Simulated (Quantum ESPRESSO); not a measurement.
Sn3Se: equation of state with PBEsol

The system is Sn3Se.

```
Sn Se
1.0
     0.00000    3.73314    3.73314
     3.73314    0.00000    3.73314
     3.73314    3.73314    0.00000
Sn Se
3 1
Direct
  0.50000 0.50000 0.50000
  0.75000 0.75000 0.75000
  0.25000 0.25000 0.25000
  0.00000 0.00000 0.00000
```

The cell comes from a database or a generator and needn't be the stable form of this composition.

- Program: Quantum ESPRESSO 7.5
- Task: equation of state
- Functional: PBEsol
- Potentials or basis: GBRV 1.5 PBEsol
- Cutoff: 925 eV
- Density cutoff: 7401 eV
- k mesh: 6 × 6 × 6
- Occupations: fermi-dirac, width 0.05 eV
- Spin: no spin polarisation
- Mixing beta: 0.5
- Most SCF iterations: 120
- SCF threshold: 8e-10 Ry

```yaml
Equilibrium_volume: "24.41 Å³/atom (rough: see the caveat)"
Bulk_modulus: 59 GPa (rough)
```

Energy against volume, from the lowest point:
| volume (Å³/atom) | energy (meV/atom) |
| --- | --- |
| 24.452 | 0.00 |
| 24.973 | 2.24 |
| 25.493 | 8.10 |
| 26.013 | 17.07 |
| 26.533 | 28.86 |
| 27.054 | 43.09 |
| 27.574 | 59.48 |

All runs of the series together: 7.9 min on 2 threads of Arm Neoverse V2, with other jobs on the host.

Caveat: the minimum lies near or beyond the end of the volumes run.
